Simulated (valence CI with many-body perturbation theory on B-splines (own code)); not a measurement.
# Mg⁵⁺: settings changed one run at a time

How much do changed settings matter for Mg⁵⁺? A reference run is followed by altered ones.

The numbers are computed with an in-house CI+MBPT code version 6 (configuration interaction of the valence electrons, many-body perturbation theory for a frozen closed Dirac-Fock core, no-pair Dirac Hamiltonian, B-spline basis), except any that are marked as measured or tabulated.

## Step 1: Starting point

* element: magnesium (Z = 12, A = 24)
* charge: +5
* frozen core: [He]
* start configuration of the valence electrons: 2s2 2p3
* nuclear rms radius: 3.0570 fm

## Step 2: The reference run

The run's settings:

```ini
atom Mg  Z=12  mass_number=24  rms_radius_fm=3.0570
core [He]
valence 2s2 2p3
avg = 1
basis = S
breit = 1
cap = 10000
capref = 1200
cscale = 1
de = 0.0
dress = 0
eps = 2e-08
extrap = 1
h = 0.27
hh = 1
l2 = 3
lcore = 6
maxit = 60
n2 = 5
natural = 1
nlev = 21
nno = [3, 3, 3, 2, 1]
nroot = 26
nsp = [3, 3, 2, 1, 0]
pt2 = 1
qed = 1
rpa = 1
s1 = 1
s2 = 1
s3 = 1
screen = 1
tol = 2e-05
whole = 1
```

Launch:

```sh
python run_cv.py task.json out
```

task.json holds these settings and those of the later runs, which follow in the same process.

The log of the run:

```text
rmax 9.7 intervals 63 orbitals 36 references ['2s2 2p3', '2s 2p4', '2p5'] scf 6
2J=0 par=0 roots 2 ref 28 generators 8 cand 696/967 P 722/995 nnz 0 it 0
2J=0 par=0 roots 2 ref 28 generators 24 cand 2678/4146 P 3400/5141 nnz 1.6e+06 it 9
   second order: generators 46 cand 7973/14603 e2 -0.00006 -0.00006
2J=2 par=0 roots 2 ref 58 generators 8 cand 387/956 P 420/1014 nnz 0 it 0
2J=2 par=0 roots 2 ref 58 generators 31 cand 1283/4056 P 1703/5070 nnz 2.7e+06 it 7
   second order: generators 58 cand 12717/57388 e2 -0.00057 -0.00038
2J=4 par=0 roots 2 ref 64 generators 9 cand 359/898 P 394/962 nnz 0 it 0
2J=4 par=0 roots 2 ref 64 generators 28 cand 1209/4016 P 1603/4978 nnz 2.9e+06 it 7
   second order: generators 48 cand 9121/48712 e2 -0.00039 -0.00037
reference levels 453, estimated 285, window 939157 1/cm; series limit 1317696, core excitation 10364447
2J=3 par=1 roots 10 ref 79 generators 28 cand 380/1360 P 1316/4760 nnz 2.3e+06 it 9
2J=3 par=1 roots 10 ref 79 generators 86 cand 882/5173 P 2198/9933 nnz 7.7e+06 it 11
   second order: generators 186 cand 50159/577665 e2 -0.01070 -0.00346
2J=5 par=1 roots 5 ref 67 generators 18 cand 365/1078 P 1073/3788 nnz 1.7e+06 it 7
2J=5 par=1 roots 5 ref 67 generators 61 cand 939/6202 P 2012/9990 nnz 8.3e+06 it 9
   second order: generators 124 cand 37122/461046 e2 -0.00782 -0.00652
2J=1 par=1 roots 7 ref 52 generators 30 cand 348/951 P 1326/3501 nnz 1.1e+06 it 13
2J=1 par=1 roots 7 ref 52 generators 91 cand 1608/6432 P 2934/9933 nnz 7.1e+06 it 11
   second order: generators 171 cand 43592/309617 e2 -0.00340 -0.00134
2J=5 par=0 roots 5 ref 52 generators 25 cand 307/997 P 1026/3621 nnz 1.7e+06 it 8
2J=5 par=0 roots 5 ref 52 generators 74 cand 1173/6332 P 2199/9953 nnz 8.2e+06 it 11
   second order: generators 169 cand 51002/722366 e2 -0.02336 -0.00184
2J=3 par=0 roots 7 ref 64 generators 25 cand 311/1189 P 1099/4172 nnz 2e+06 it 9
2J=3 par=0 roots 7 ref 64 generators 82 cand 1184/5760 P 2283/9932 nnz 8e+06 it 9
   second order: generators 173 cand 49373/574029 e2 -0.02495 -0.00158
2J=1 par=0 roots 7 ref 48 generators 32 cand 354/1002 P 1355/3547 nnz 1.2e+06 it 12
2J=1 par=0 roots 7 ref 48 generators 81 cand 1706/6402 P 3061/9949 nnz 6.5e+06 it 11
   second order: generators 198 cand 49370/336635 e2 -0.00960 -0.00087
2J=7 par=1 roots 2 ref 42 generators 10 cand 399/1097 P 1072/3612 nnz 1.4e+06 it 7
2J=7 par=1 roots 2 ref 42 generators 31 cand 1031/6960 P 2103/10572 nnz 9.4e+06 it 8
   second order: generators 62 cand 24820/324539 e2 -0.00390 -0.00382
left out: unestimated 1343132, estimated 1012452, shifts from estimates -233 to 737
```

It took 20 s on 1 thread of AMD EPYC 9R45 (Zen 5), shared host; peak memory 0.52 GiB.

In the log, the blocks before «reference levels» are the next ion; each later block is one J and parity (par 1 is odd): roots sought, reference size, generators, candidates and the variational space P (configurations/state functions), Hamiltonian entries, Davidson iterations; e2 is the second-order remainder in hartree. Σ1, Σ2 and Σ3 are the one-, two- and three-electron terms by which the core's correlation enters. In the settings nsp and nno count spectroscopic and correlating orbitals by l, and s1, s2, s3 switch or scale the Σ terms.

The computed levels (result record; ° odd parity; named by the leading configuration and LS term). The first 10 of 38 are listed.

| # | level | configuration weight | term weight | energy (cm⁻¹) | g | lifetime (s) | NIST (cm⁻¹) |
| --- | --- | --- | --- | --- | --- | --- | --- |
| 0 | 2s2 2p3 ⁴S° 3/2 | 0.99 | 1.00 | 0.0 | 2.001 | - | 0.0 |
| 1 | 2s2 2p3 ²D° 5/2 | 0.99 | 1.00 | 55852 | 1.200 | - | 55356 |
| 2 | 2s2 2p3 ²D° 3/2 | 0.99 | 0.99 | 55856 | 0.802 | 8.79e+00 | 55373 |
| 3 | 2s2 2p3 ²P° 1/2 | 0.97 | 1.00 | 84528 | 0.665 | 1.31e-01 | 83920 |
| 4 | 2s2 2p3 ²P° 3/2 | 0.97 | 0.99 | 84630 | 1.331 | 5.47e-02 | 84028 |
| 5 | 2s 2p4 ⁴P 5/2 | 0.99 | 1.00 | 248104 | 1.601 | 3.62e-10 | 247948 |
| 6 | 2s 2p4 ⁴P 3/2 | 0.99 | 1.00 | 249735 | 1.734 | 3.54e-10 | 249584 |
| 7 | 2s 2p4 ⁴P 1/2 | 0.99 | 1.00 | 250599 | 2.670 | 3.50e-10 | 250450 |
| 8 | 2s 2p4 ²D 5/2 | 0.98 | 1.00 | 342429 | 1.200 | 1.35e-10 | 341751 |
| 9 | 2s 2p4 ²D 3/2 | 0.98 | 1.00 | 342466 | 0.799 | 1.33e-10 | 341793 |

## Step 3: Changed: energy shift in Σ1 (hartree) -0.833

Changes to the settings of step 2:

```diff
@@ -9,3 +9,3 @@
 cscale = 1
-de = 0.0
+de = -0.833
 dress = 0
```

The log of the run:

```text
rmax 9.7 intervals 63 orbitals 36 references ['2s2 2p3', '2s 2p4', '2p5'] scf 6
2J=0 par=0 roots 2 ref 28 generators 8 cand 696/967 P 722/995 nnz 0 it 0
2J=0 par=0 roots 2 ref 28 generators 24 cand 2678/4146 P 3400/5141 nnz 1.6e+06 it 9
   second order: generators 46 cand 7973/14603 e2 -0.00006 -0.00006
2J=2 par=0 roots 2 ref 58 generators 8 cand 387/956 P 420/1014 nnz 0 it 0
2J=2 par=0 roots 2 ref 58 generators 31 cand 1283/4056 P 1703/5070 nnz 2.7e+06 it 7
   second order: generators 58 cand 12717/57388 e2 -0.00057 -0.00038
2J=4 par=0 roots 2 ref 64 generators 9 cand 359/898 P 394/962 nnz 0 it 0
2J=4 par=0 roots 2 ref 64 generators 28 cand 1209/4016 P 1603/4978 nnz 2.9e+06 it 7
   second order: generators 48 cand 9121/48712 e2 -0.00039 -0.00037
reference levels 453, estimated 285, window 939143 1/cm; series limit 1317681, core excitation 10364447
2J=3 par=1 roots 10 ref 79 generators 28 cand 380/1360 P 1316/4760 nnz 2.3e+06 it 9
2J=3 par=1 roots 10 ref 79 generators 86 cand 882/5173 P 2198/9933 nnz 7.7e+06 it 11
   second order: generators 186 cand 50159/577665 e2 -0.01070 -0.00346
2J=5 par=1 roots 5 ref 67 generators 18 cand 365/1078 P 1073/3788 nnz 1.7e+06 it 7
2J=5 par=1 roots 5 ref 67 generators 61 cand 939/6202 P 2012/9990 nnz 8.3e+06 it 9
   second order: generators 123 cand 36995/460152 e2 -0.00782 -0.00652
2J=1 par=1 roots 7 ref 52 generators 30 cand 348/951 P 1326/3501 nnz 1.1e+06 it 13
2J=1 par=1 roots 7 ref 52 generators 91 cand 1608/6432 P 2934/9933 nnz 7.1e+06 it 11
   second order: generators 171 cand 43592/309617 e2 -0.00340 -0.00134
2J=5 par=0 roots 5 ref 52 generators 25 cand 307/997 P 1026/3621 nnz 1.7e+06 it 8
2J=5 par=0 roots 5 ref 52 generators 74 cand 1173/6332 P 2199/9953 nnz 8.2e+06 it 11
   second order: generators 169 cand 51002/722366 e2 -0.02336 -0.00184
2J=3 par=0 roots 7 ref 64 generators 25 cand 311/1189 P 1099/4172 nnz 2e+06 it 9
2J=3 par=0 roots 7 ref 64 generators 82 cand 1184/5760 P 2283/9932 nnz 8e+06 it 9
   second order: generators 173 cand 49373/574029 e2 -0.02495 -0.00158
2J=1 par=0 roots 7 ref 48 generators 32 cand 354/1002 P 1355/3547 nnz 1.2e+06 it 12
2J=1 par=0 roots 7 ref 48 generators 81 cand 1706/6402 P 3061/9949 nnz 6.5e+06 it 11
   second order: generators 198 cand 49370/336635 e2 -0.00960 -0.00087
2J=7 par=1 roots 2 ref 42 generators 10 cand 399/1097 P 1072/3612 nnz 1.4e+06 it 7
2J=7 par=1 roots 2 ref 42 generators 31 cand 1031/6960 P 2103/10572 nnz 9.4e+06 it 8
   second order: generators 62 cand 24820/324539 e2 -0.00390 -0.00382
left out: unestimated 1343116, estimated 1012445, shifts from estimates -233 to 737
```

It took 19 s on 1 thread of AMD EPYC 9R45 (Zen 5), shared host; peak memory 0.53 GiB.

Shifts against the reference run (cm⁻¹), for levels that keep their label and place:

```csv
level,energy (cm⁻¹),shift
2s2 2p3 ²D° 5/2,55851,-0.5
2s2 2p3 ²D° 3/2,55856,-0.5
2s2 2p3 ²P° 1/2,84528,-0.6
2s2 2p3 ²P° 3/2,84630,-0.6
2s 2p4 ⁴P 5/2,248108,+4.8
2s 2p4 ⁴P 3/2,249739,+4.7
2s 2p4 ⁴P 1/2,250604,+4.7
2s 2p4 ²D 5/2,342434,+4.2
```

The ionisation energy moves by -0.00182 eV.

## Step 4: Changed: natural orbitals off

Changes to the settings of step 3:

```diff
@@ -9,3 +9,3 @@
 cscale = 1
-de = -0.833
+de = 0.0
 dress = 0
@@ -19,3 +19,3 @@
 n2 = 5
-natural = 1
+natural = 0
 nlev = 21
```

The log of the run:

```text
rmax 9.7 intervals 63 orbitals 36 references ['2s2 2p3', '2s 2p4', '2p5'] scf 6
2J=0 par=0 roots 2 ref 28 generators 8 cand 706/967 P 732/995 nnz 0 it 0
2J=0 par=0 roots 2 ref 28 generators 19 cand 674/971 P 1406/1966 nnz 0 it 5
   second order: generators 39 cand 7325/12592 e2 -0.00002 -0.00001
2J=2 par=0 roots 2 ref 58 generators 8 cand 392/990 P 425/1048 nnz 0 it 0
2J=2 par=0 roots 2 ref 58 generators 21 cand 1137/3844 P 1562/4892 nnz 2.6e+06 it 6
   second order: generators 52 cand 9666/38858 e2 -0.00005 -0.00003
2J=4 par=0 roots 2 ref 64 generators 9 cand 390/912 P 425/976 nnz 0 it 0
2J=4 par=0 roots 2 ref 64 generators 21 cand 969/3434 P 1394/4410 nnz 2.6e+06 it 8
   second order: generators 50 cand 9568/50106 e2 -0.00003 -0.00003
reference levels 453, estimated 285, window 940055 1/cm; series limit 1315675, core excitation 10364447
2J=3 par=1 roots 10 ref 79 generators 27 cand 404/1351 P 1284/4783 nnz 2.5e+06 it 11
2J=3 par=1 roots 10 ref 79 generators 63 cand 977/5209 P 2261/9992 nnz 7.9e+06 it 10
   second order: generators 156 cand 39578/408868 e2 -0.00065 -0.00010
2J=5 par=1 roots 5 ref 67 generators 18 cand 299/1063 P 1001/3779 nnz 1.8e+06 it 5
2J=5 par=1 roots 5 ref 67 generators 39 cand 1108/6185 P 2109/9964 nnz 8e+06 it 6
   second order: generators 121 cand 37392/448427 e2 -0.00058 -0.00019
2J=1 par=1 roots 7 ref 52 generators 25 cand 399/998 P 1323/3501 nnz 1.3e+06 it 12
2J=1 par=1 roots 7 ref 52 generators 68 cand 1650/6507 P 2973/10008 nnz 7.2e+06 it 10
   second order: generators 149 cand 35124/234040 e2 -0.00025 -0.00005
2J=5 par=0 roots 5 ref 52 generators 23 cand 317/1004 P 1011/3591 nnz 1.8e+06 it 6
2J=5 par=0 roots 5 ref 52 generators 49 cand 1294/6389 P 2305/9980 nnz 8.1e+06 it 10
   second order: generators 141 cand 42065/544719 e2 -0.00112 -0.00014
2J=3 par=0 roots 7 ref 64 generators 24 cand 312/1141 P 1077/4133 nnz 2.2e+06 it 9
2J=3 par=0 roots 7 ref 64 generators 51 cand 1248/5810 P 2325/9943 nnz 8e+06 it 9
   second order: generators 151 cand 40323/425487 e2 -0.00118 -0.00014
2J=1 par=0 roots 7 ref 48 generators 28 cand 351/999 P 1322/3511 nnz 1.4e+06 it 6
2J=1 par=0 roots 7 ref 48 generators 56 cand 1870/6476 P 3192/9987 nnz 6.6e+06 it 8
   second order: generators 159 cand 37634/235386 e2 -0.00056 -0.00007
2J=7 par=1 roots 2 ref 42 generators 9 cand 370/1056 P 1049/3594 nnz 1.5e+06 it 7
2J=7 par=1 roots 2 ref 42 generators 22 cand 1292/7160 P 2341/10754 nnz 1e+07 it 10
   second order: generators 62 cand 24811/329733 e2 -0.00023 -0.00021
left out: unestimated 1338953, estimated 1005628, shifts from estimates -55 to 11
```

Wall time 15 s (1 thread of AMD EPYC 9R45 (Zen 5), shared host); peak memory 0.54 GiB.

Shifts against the reference run (cm⁻¹), for levels that keep their label and place:

```csv
level,energy (cm⁻¹),shift
2s2 2p3 ²D° 5/2,59320,+3469
2s2 2p3 ²D° 3/2,59329,+3473
2s2 2p3 ²P° 1/2,86590,+2062
2s2 2p3 ²P° 3/2,86699,+2068
2s 2p4 ⁴P 5/2,248754,+650
2s 2p4 ⁴P 3/2,250386,+651
2s 2p4 ⁴P 1/2,251254,+655
2s 2p4 ²D 5/2,349746,+7316
```

The ionisation energy moves by -0.23 eV.

## Step 5: Changed: averaged references off

Changes to the settings of step 4:

```diff
@@ -3,3 +3,3 @@
 valence 2s2 2p3
-avg = 1
+avg = 0
 basis = S
@@ -19,3 +19,3 @@
 n2 = 5
-natural = 0
+natural = 1
 nlev = 21
```

The log of the run:

```text
rmax 9.7 intervals 63 orbitals 36 references ['2s2 2p3'] scf 6
2J=0 par=0 roots 2 ref 28 generators 8 cand 696/967 P 722/995 nnz 0 it 0
2J=0 par=0 roots 2 ref 28 generators 24 cand 2656/4118 P 3378/5113 nnz 1.6e+06 it 8
   second order: generators 44 cand 7511/13976 e2 -0.00005 -0.00005
2J=2 par=0 roots 2 ref 58 generators 8 cand 387/956 P 420/1014 nnz 0 it 0
2J=2 par=0 roots 2 ref 58 generators 30 cand 1280/4037 P 1700/5051 nnz 2.7e+06 it 7
   second order: generators 61 cand 13159/58957 e2 -0.00052 -0.00034
2J=4 par=0 roots 2 ref 64 generators 7 cand 365/910 P 400/974 nnz 0 it 0
2J=4 par=0 roots 2 ref 64 generators 26 cand 1218/4026 P 1618/5000 nnz 3e+06 it 7
   second order: generators 45 cand 8902/47967 e2 -0.00034 -0.00033
reference levels 453, estimated 285, window 939167 1/cm; series limit 1317769, core excitation 10355923
2J=3 par=1 roots 10 ref 79 generators 26 cand 380/1360 P 1305/4796 nnz 2.3e+06 it 9
2J=3 par=1 roots 10 ref 79 generators 80 cand 847/5139 P 2152/9935 nnz 7.8e+06 it 10
   second order: generators 182 cand 48437/561214 e2 -0.01068 -0.00341
2J=5 par=1 roots 5 ref 67 generators 15 cand 347/1019 P 1055/3732 nnz 1.6e+06 it 7
2J=5 par=1 roots 5 ref 67 generators 60 cand 954/6194 P 2009/9926 nnz 8.2e+06 it 10
   second order: generators 120 cand 36601/456230 e2 -0.00784 -0.00610
2J=1 par=1 roots 7 ref 52 generators 29 cand 364/991 P 1334/3532 nnz 1.1e+06 it 14
2J=1 par=1 roots 7 ref 52 generators 87 cand 1590/6395 P 2924/9927 nnz 7e+06 it 12
   second order: generators 169 cand 43414/308601 e2 -0.00325 -0.00132
2J=5 par=0 roots 5 ref 52 generators 20 cand 319/1019 P 1036/3641 nnz 1.7e+06 it 8
2J=5 par=0 roots 5 ref 52 generators 70 cand 1181/6358 P 2217/9999 nnz 8.2e+06 it 11
   second order: generators 163 cand 49922/702527 e2 -0.02290 -0.00179
2J=3 par=0 roots 7 ref 64 generators 25 cand 304/1121 P 1091/4104 nnz 1.9e+06 it 8
2J=3 par=0 roots 7 ref 64 generators 84 cand 1185/5818 P 2276/9922 nnz 8e+06 it 9
   second order: generators 168 cand 48851/572542 e2 -0.02472 -0.00155
2J=1 par=0 roots 7 ref 48 generators 30 cand 354/1004 P 1357/3550 nnz 1.2e+06 it 12
2J=1 par=0 roots 7 ref 48 generators 80 cand 1692/6419 P 3049/9969 nnz 6.5e+06 it 11
   second order: generators 196 cand 49104/335143 e2 -0.00920 -0.00084
2J=7 par=1 roots 2 ref 42 generators 8 cand 406/1309 P 1083/3833 nnz 1.5e+06 it 6
2J=7 par=1 roots 2 ref 42 generators 30 cand 1008/6716 P 2091/10549 nnz 9.4e+06 it 8
   second order: generators 61 cand 24677/322785 e2 -0.00379 -0.00369
left out: unestimated 1342886, estimated 1012475, shifts from estimates -241 to 707
```

It took 18 s on 1 thread of AMD EPYC 9R45 (Zen 5), shared host; peak memory 0.58 GiB.

Shifts against the reference run (cm⁻¹), for levels that keep their label and place:

```csv
level,energy (cm⁻¹),shift
2s2 2p3 ²D° 5/2,55851,-0.5
2s2 2p3 ²D° 3/2,55862,+5.2
2s2 2p3 ²P° 1/2,84533,+4.7
2s2 2p3 ²P° 3/2,84636,+5.5
2s 2p4 ⁴P 5/2,248134,+30
2s 2p4 ⁴P 3/2,249765,+31
2s 2p4 ⁴P 1/2,250630,+31
2s 2p4 ²D 5/2,342458,+28
```

The ionisation energy moves by -0.00117 eV.

## Step 6: Changed: highest l in the core sums 1

Changes to the settings of step 5:

```diff
@@ -3,3 +3,3 @@
 valence 2s2 2p3
-avg = 0
+avg = 1
 basis = S
@@ -16,3 +16,3 @@
 l2 = 3
-lcore = 6
+lcore = 1
 maxit = 60
```

The log of the run:

```text
rmax 9.7 intervals 63 orbitals 36 references ['2s2 2p3', '2s 2p4', '2p5'] scf 6
2J=0 par=0 roots 2 ref 28 generators 8 cand 696/967 P 722/995 nnz 0 it 0
2J=0 par=0 roots 2 ref 28 generators 24 cand 2673/4139 P 3395/5134 nnz 1.6e+06 it 9
   second order: generators 46 cand 7978/14610 e2 -0.00006 -0.00006
2J=2 par=0 roots 2 ref 58 generators 8 cand 387/956 P 420/1014 nnz 0 it 0
2J=2 par=0 roots 2 ref 58 generators 31 cand 1279/4052 P 1699/5066 nnz 2.7e+06 it 7
   second order: generators 58 cand 12721/57392 e2 -0.00057 -0.00038
2J=4 par=0 roots 2 ref 64 generators 9 cand 359/898 P 394/962 nnz 0 it 0
2J=4 par=0 roots 2 ref 64 generators 28 cand 1209/4016 P 1603/4978 nnz 2.9e+06 it 7
   second order: generators 48 cand 9121/48712 e2 -0.00039 -0.00037
reference levels 453, estimated 285, window 938550 1/cm; series limit 1317089, core excitation 10364447
2J=3 par=1 roots 10 ref 79 generators 28 cand 380/1360 P 1316/4760 nnz 2.3e+06 it 9
2J=3 par=1 roots 10 ref 79 generators 86 cand 882/5173 P 2198/9933 nnz 7.7e+06 it 11
   second order: generators 184 cand 49905/574982 e2 -0.01069 -0.00346
2J=5 par=1 roots 5 ref 67 generators 18 cand 365/1078 P 1073/3788 nnz 1.7e+06 it 8
2J=5 par=1 roots 5 ref 67 generators 60 cand 939/6202 P 2012/9990 nnz 8.3e+06 it 9
   second order: generators 123 cand 36995/460152 e2 -0.00781 -0.00652
2J=1 par=1 roots 7 ref 52 generators 30 cand 348/951 P 1326/3501 nnz 1.1e+06 it 12
2J=1 par=1 roots 7 ref 52 generators 91 cand 1608/6432 P 2934/9933 nnz 7.1e+06 it 11
   second order: generators 171 cand 43592/309617 e2 -0.00340 -0.00134
2J=5 par=0 roots 5 ref 52 generators 24 cand 307/997 P 1026/3621 nnz 1.7e+06 it 8
2J=5 par=0 roots 5 ref 52 generators 74 cand 1173/6332 P 2199/9953 nnz 8.2e+06 it 11
   second order: generators 168 cand 50769/720444 e2 -0.02336 -0.00184
2J=3 par=0 roots 7 ref 64 generators 25 cand 311/1151 P 1099/4134 nnz 1.9e+06 it 9
2J=3 par=0 roots 7 ref 64 generators 83 cand 1184/5798 P 2283/9932 nnz 8e+06 it 9
   second order: generators 173 cand 49373/574029 e2 -0.02496 -0.00158
2J=1 par=0 roots 7 ref 48 generators 31 cand 354/1002 P 1355/3547 nnz 1.2e+06 it 12
2J=1 par=0 roots 7 ref 48 generators 81 cand 1706/6402 P 3061/9949 nnz 6.5e+06 it 11
   second order: generators 197 cand 49315/336377 e2 -0.00959 -0.00086
2J=7 par=1 roots 2 ref 42 generators 10 cand 399/1097 P 1072/3612 nnz 1.4e+06 it 6
2J=7 par=1 roots 2 ref 42 generators 31 cand 1031/6960 P 2103/10572 nnz 9.4e+06 it 8
   second order: generators 62 cand 24820/324539 e2 -0.00389 -0.00381
left out: unestimated 1342227, estimated 1012656, shifts from estimates -233 to 739
```

It took 18 s on 1 thread of AMD EPYC 9R45 (Zen 5), shared host; peak memory 0.58 GiB.

Shifts against the reference run (cm⁻¹), for levels that keep their label and place:

```csv
level,energy (cm⁻¹),shift
2s2 2p3 ²D° 5/2,55895,+43
2s2 2p3 ²D° 3/2,55899,+43
2s2 2p3 ²P° 1/2,84379,-150
2s2 2p3 ²P° 3/2,84481,-150
2s 2p4 ⁴P 5/2,248785,+682
2s 2p4 ⁴P 3/2,250413,+679
2s 2p4 ⁴P 1/2,251276,+677
2s 2p4 ²D 5/2,343137,+708
```

The ionisation energy moves by -0.0753 eV. This setting is looser than the reference.

## Step 7: All runs together

| run | outcome | ionisation energy (eV) | its shift (eV) | mean size of level shifts (cm⁻¹) | time |
| --- | --- | --- | --- | --- | --- |
| reference | converged | 186.697 | 0 | 0 | 20 s |
| energy shift in Σ1 (hartree) -0.833 | converged | 186.695 | -0.00182 | 2.8 | 19 s |
| natural orbitals off | converged | 186.467 | -0.23 | 3074 | 15 s |
| averaged references off | converged | 186.696 | -0.00117 | 18.2 | 18 s |
| highest l in the core sums 1 | converged, crude | 186.622 | -0.0753 | 426 | 18 s |
| NIST (semi-empirical) | - | 186.76 | - | - | - |

What this shows: The ionisation energy reacts most to «natural orbitals off» (-0.23 eV) and least to «averaged references off» (-0.00117 eV). The reference run itself stands -0.0628 eV from the NIST entry (uncertainty 0.06 eV). 
